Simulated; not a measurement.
The system is CoMo.

```
CELL_PARAMETERS angstrom
2.69493 0.00000 0.00000
-1.34746 2.33388 0.00000
0.00000 0.00000 4.18362
ATOMIC_POSITIONS crystal
Mo 0.33333 0.66667 0.00000
Co 0.66667 0.33333 0.50000
```

The cell comes from a database or a generator and needn't be the stable form of this composition.

* Program: an electronic-structure code
* Task: single point
* Functional: PBE
* Potentials or basis: built-in PAW
* Cutoff: 420 eV (not typed: the program's choice for these potentials)
* k mesh: 11 × 11 × 7
* Occupations: fermi-dirac, width 0.05 eV
* Spin: collinear spin, ferromagnetic start
* Starting moments: [1.0, 2.0] μB

On this cell: pressure 2.0 GPa; largest force under 0.003 eV/Å; net moment 0.55 μB per cell; site moments Mo -0.04; Co +0.63 μB; band gap on the k mesh none (metal or under the smearing width).

The same run follows on a disturbed copy (atoms moved at random, drawn with an rms of 0.05 Å):

```xyz
2
Lattice="2.6949 0.0000 0.0000 -1.3475 2.3339 0.0000 0.0000 0.0000 4.1836" Properties=species:S:1:pos:R:3 pbc="T T T"
Mo   -0.0016    1.5816   -0.0160
Co    1.3006    0.7731    2.0747
```

Task: What changes?

Result: The energy (extrapolated to zero smearing) moves by +2.6 meV/atom; pressure 2.1 GPa; largest force 0.184 eV/Å; net moment 0.55 μB per cell; site moments Mo -0.04; Co +0.63 μB; band gap on the k mesh none (metal or under the smearing width).

Forces on the atoms (eV/Å):
```
Mo  -0.152 -0.103 -0.008
Co   0.152  0.103  0.008
```

Stress tensor (GPa, compression positive):
```
 0.68 -0.81  0.01
-0.81  1.75  0.00
 0.01  0.00  3.93
```

Of two timed runs behind this (PBE single point; inputs of 2 atoms), the shorter took 4.8 s of wall time and the longer 29 s, on 2 threads of Arm Neoverse V2. Launch command: `dft run input.yaml --threads 2 --pin off --max-ram 5120MiB --backend cpu --events-out ev --progress --plain --runs-dir out`. The hosts were shared, and the program was a development build.
